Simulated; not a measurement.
# C2H6FSi radical: a spread of methods and bases, part 2 of 2

Gaussian basis; the settings change from run to run. The steps go on from the part before.

### Step 9. PBEsol/def2-SVPD

Options: a point charge of 1.00 e beside it, D4 dispersion.

The input, in.yaml:

```yaml
crystal:
  periodic: [false, false, false]
  atoms:
    - {symbol: C, position_ang: [-0.734500, 1.210047, -0.651410]}
    - {symbol: Si, position_ang: [0.086836, -0.464382, -0.754683]}
    - {symbol: C, position_ang: [0.992897, -0.908533, 0.817190]}
    - {symbol: F, position_ang: [-1.079285, -1.560671, -0.964502]}
    - {symbol: H, position_ang: [-1.285398, 1.438327, -1.565582]}
    - {symbol: H, position_ang: [-1.437082, 1.230466, 0.188762]}
    - {symbol: H, position_ang: [0.012161, 1.992598, -0.496419]}
    - {symbol: H, position_ang: [1.793803, -0.191281, 1.012095]}
    - {symbol: H, position_ang: [0.299988, -0.892843, 1.665460]}
    - {symbol: H, position_ang: [1.433679, -1.904929, 0.751988]}
basis:
  gaussian: {orbitals: def2-SVPD, point_charges: [{charge: 1.00, position_ang: [6.257, -0.127, 0.585]}]}
magnetization: {spin_polarized: true, initial_magnetization: 1}
hamiltonian: {xc: {name: PBEsol}, dispersion: d4}
output: {forces: true}
```

Run with:

```console
$ dft run in.yaml --threads 4 --pin off --events-out ev --progress --plain --max-ram 10444MiB
```

Standard output:

```text
Functional definition: PBEsol
  name "PBEsol"
  cite "Perdew et al., Phys. Rev. Lett. 100, 136406 (2008) doi:10.1103/PhysRevLett.100.136406"
  cite "Perdew, Burke & Ernzerhof, Phys. Rev. Lett. 77, 3865 (1996) doi:10.1103/PhysRevLett.77.3865"
  parent pbesol
  exchange = pbesol_x
  correlation = pbesol_c
1135 factors; their error is unknown
mean field evaluation 1: about -12705.9862 eV, gradient 5.4e1 eV
mean field evaluation 2: about -12686.5630 eV, gradient 7.9e1 eV
mean field evaluation 4: about -12719.1648 eV, gradient 7.3e0 eV
mean field evaluation 8: about -12719.3575 eV, gradient 2.9e-2 eV
mean field evaluation 16: about -12719.3143 eV, gradient 6.7e-5 eV
mean field -12719.31434019 eV, -467.4261805410 hartree, gradient 1.9e-5 eV, S^2 0.751342; 0 other end points of the search recorded, 0 dependent functions left out
the calculation of the forces begins
reference -12719.31438730 eV, -467.4261822725 hartree; 21, 20 occupied and 114, 115 virtual orbitals, 1135 factors
Total energy: -12719.37148450 eV, -467.4282805556 hartree
Atom 0 at    -0.734500     1.210047    -0.651410 Å, force     0.260856    -0.412974    -0.046756 eV/Å
Atom 1 at     0.086836    -0.464382    -0.754683 Å, force     0.789331     0.974137    -0.102241 eV/Å
Atom 2 at     0.992897    -0.908533     0.817190 Å, force    -0.099186    -0.007096    -0.251244 eV/Å
Atom 3 at    -1.079285    -1.560671    -0.964502 Å, force    -0.924090    -0.985402    -0.175642 eV/Å
Atom 4 at    -1.285398     1.438327    -1.565582 Å, force    -0.288521     0.127290    -0.483829 eV/Å
Atom 5 at    -1.437082     1.230466     0.188762 Å, force    -0.365951    -0.011111     0.435488 eV/Å
Atom 6 at     0.012161     1.992598    -0.496419 Å, force     0.378028     0.440402     0.074634 eV/Å
Atom 7 at     1.793803    -0.191281     1.012095 Å, force     0.398773     0.455425     0.125095 eV/Å
Atom 8 at     0.299988    -0.892843     1.665460 Å, force    -0.340620     0.007874     0.457585 eV/Å
Atom 9 at     1.433679    -1.904929     0.751988 Å, force     0.200918    -0.575707    -0.021605 eV/Å
Dipole moment:    -0.050957     0.302090     0.182194 e Å
```

Run time: 1.7 s. Hardware: 4 threads of Arm Neoverse V2, shared host.

Largest force 1.362 eV/Å, dipole 1.71 D, ⟨S²⟩ 0.751.

### Step 10. PBE/cc-pVTZ

Set apart from the defaults: multiplicity 4, restricted open-shell orbitals, atoms shaken by 0.08 Å, the search for lower states set to light.

The input, in.yaml:

```yaml
crystal:
  periodic: [false, false, false]
  atoms:
    - {symbol: C, position_ang: [-0.814392, 1.280132, -0.702100]}
    - {symbol: Si, position_ang: [0.121402, -0.456672, -0.880165]}
    - {symbol: C, position_ang: [1.016338, -1.021370, 0.710260]}
    - {symbol: F, position_ang: [-0.968609, -1.587653, -0.937543]}
    - {symbol: H, position_ang: [-1.337584, 1.362181, -1.526378]}
    - {symbol: H, position_ang: [-1.485043, 1.334952, 0.229810]}
    - {symbol: H, position_ang: [0.100556, 1.819204, -0.632731]}
    - {symbol: H, position_ang: [1.638510, -0.179792, 1.067428]}
    - {symbol: H, position_ang: [0.323908, -0.803370, 1.612636]}
    - {symbol: H, position_ang: [1.542866, -1.876105, 0.599143]}
basis:
  gaussian: {orbitals: cc-pVTZ}
magnetization: {spin_polarized: false, initial_magnetization: 3}
hamiltonian: {xc: {name: PBE}}
scf: {lower_state_search: light}
output: {forces: true}
```

Launched as before.

Standard output:

```text
Functional definition: PBE
  name "PBE"
  cite "Perdew, Burke & Ernzerhof, Phys. Rev. Lett. 77, 3865 (1996) doi:10.1103/PhysRevLett.77.3865"
  parent pbe
  parameter kappa = 0.804
  parameter beta = 0.06672455060314922
  exchange = pbe_x(kappa = kappa, mu = beta*pi^2/3)
  correlation = pbe_c(beta = beta)
1109 factors; their error is unknown
mean field evaluation 1: about -12736.5931 eV, gradient 7.6e1 eV
mean field evaluation 2: about -12710.1828 eV, gradient 1.1e2 eV
mean field evaluation 4: about -12750.5566 eV, gradient 2.3e1 eV
mean field evaluation 8: about -12751.6731 eV, gradient 1.7e0 eV
mean field evaluation 16: about -12751.6440 eV, gradient 2.9e-1 eV
mean field evaluation 32: about -12749.4995 eV, gradient 9.2e0 eV
mean field evaluation 64: about -12751.4218 eV, gradient 6.7e0 eV
mean field evaluation 96: about -12747.7514 eV, gradient 8.5e0 eV
mean field -12751.64410648 eV, -468.6142775384 hartree, gradient 1.7e-5 eV, S^2 3.750000; 10 other end points of the search recorded, 0 dependent functions left out
the calculation of the forces begins
reference -12751.64415041 eV, -468.6142791526 hartree; 22, 19 occupied and 186, 189 virtual orbitals, 1109 factors
Total energy: -12751.64415041 eV, -468.6142791526 hartree
Atom 0 at    -0.814392     1.280132    -0.702100 Å, force    -0.086406     0.158910     5.675905 eV/Å
Atom 1 at     0.121402    -0.456672    -0.880165 Å, force     3.610671     1.882752    -2.407669 eV/Å
Atom 2 at     1.016338    -1.021370     0.710260 Å, force    -1.664652     4.574406     4.019021 eV/Å
Atom 3 at    -0.968609    -1.587653    -0.937543 Å, force    -2.593081    -2.041420     0.590355 eV/Å
Atom 4 at    -1.337584     1.362181    -1.526378 Å, force    -2.876206     0.318831    -4.600890 eV/Å
Atom 5 at    -1.485043     1.334952     0.229810 Å, force     0.949024    -0.107310    -0.991897 eV/Å
Atom 6 at     0.100556     1.819204    -0.632731 Å, force     0.833793     0.515719     0.187883 eV/Å
Atom 7 at     1.638510    -0.179792     1.067428 Å, force     0.545681    -0.278041    -1.250607 eV/Å
Atom 8 at     0.323908    -0.803370     1.612636 Å, force    -0.205850    -1.556427    -0.856604 eV/Å
Atom 9 at     1.542866    -1.876105     0.599143 Å, force     1.487026    -3.467421    -0.365497 eV/Å
Dipole moment:    -0.118936     0.312884     0.338238 e Å
```

It took 8.5 s on 4 threads of Arm Neoverse V2, shared host; peak memory 0.38 GiB.

Largest force 6.313 eV/Å, dipole 2.29 D.

### Step 11. All runs side by side

```tsv
level	charge	multiplicity	geometry	functions	energy (eV)	time
r2SCAN50/def2-mTZVP	0	2	shaken	97	-12764.672	2.7 s
B3LYP/def2-TZVPD	0	2	relaxed	211	-12770.547	3.7 s
SVWN5/6-31++G**	0	2	relaxed	116	-12697.600	1.1 s
wB97X-V/def2-mTZVP	-1	1	relaxed	97	-12766.351	6 s
B3LYP5/STO-3G	-1	1	relaxed	30	-12600.524	0.4 s
RPBE/6-31G*	0	2	relaxed, point charge	76	-12766.631	0.45 s
MP2/def2-TZVPD	0	4	relaxed	211	-12742.614	27 s
PBEsol/def2-SVPD	0	2	relaxed, point charge	135	-12719.371	1.7 s
PBE/cc-pVTZ	0	4	shaken	208	-12751.644	8.5 s
```

### Step 12. Results

What follows sums up all 2 parts.

| quantity | value |
| --- | --- |
| runs | 9 |
| quickest | B3LYP5/STO-3G, 0.4 s |
| slowest | MP2/def2-TZVPD, 27 s |
| spread of total energies, same state and geometry | 72.9 eV |

MP2/def2-TZVPD took 68 times as long as B3LYP5/STO-3G. The jobs differ in tasks and options as well as level. The totals spread over 73 eV; they can't be compared across methods or bases. At the PBE0-D4/def2-TZVP geometry and in the same state, the sound runs without point charges leave forces up to 0.88 eV/Å (SVWN5/6-31++G**), against 1.9 eV/Å where the atoms were moved.
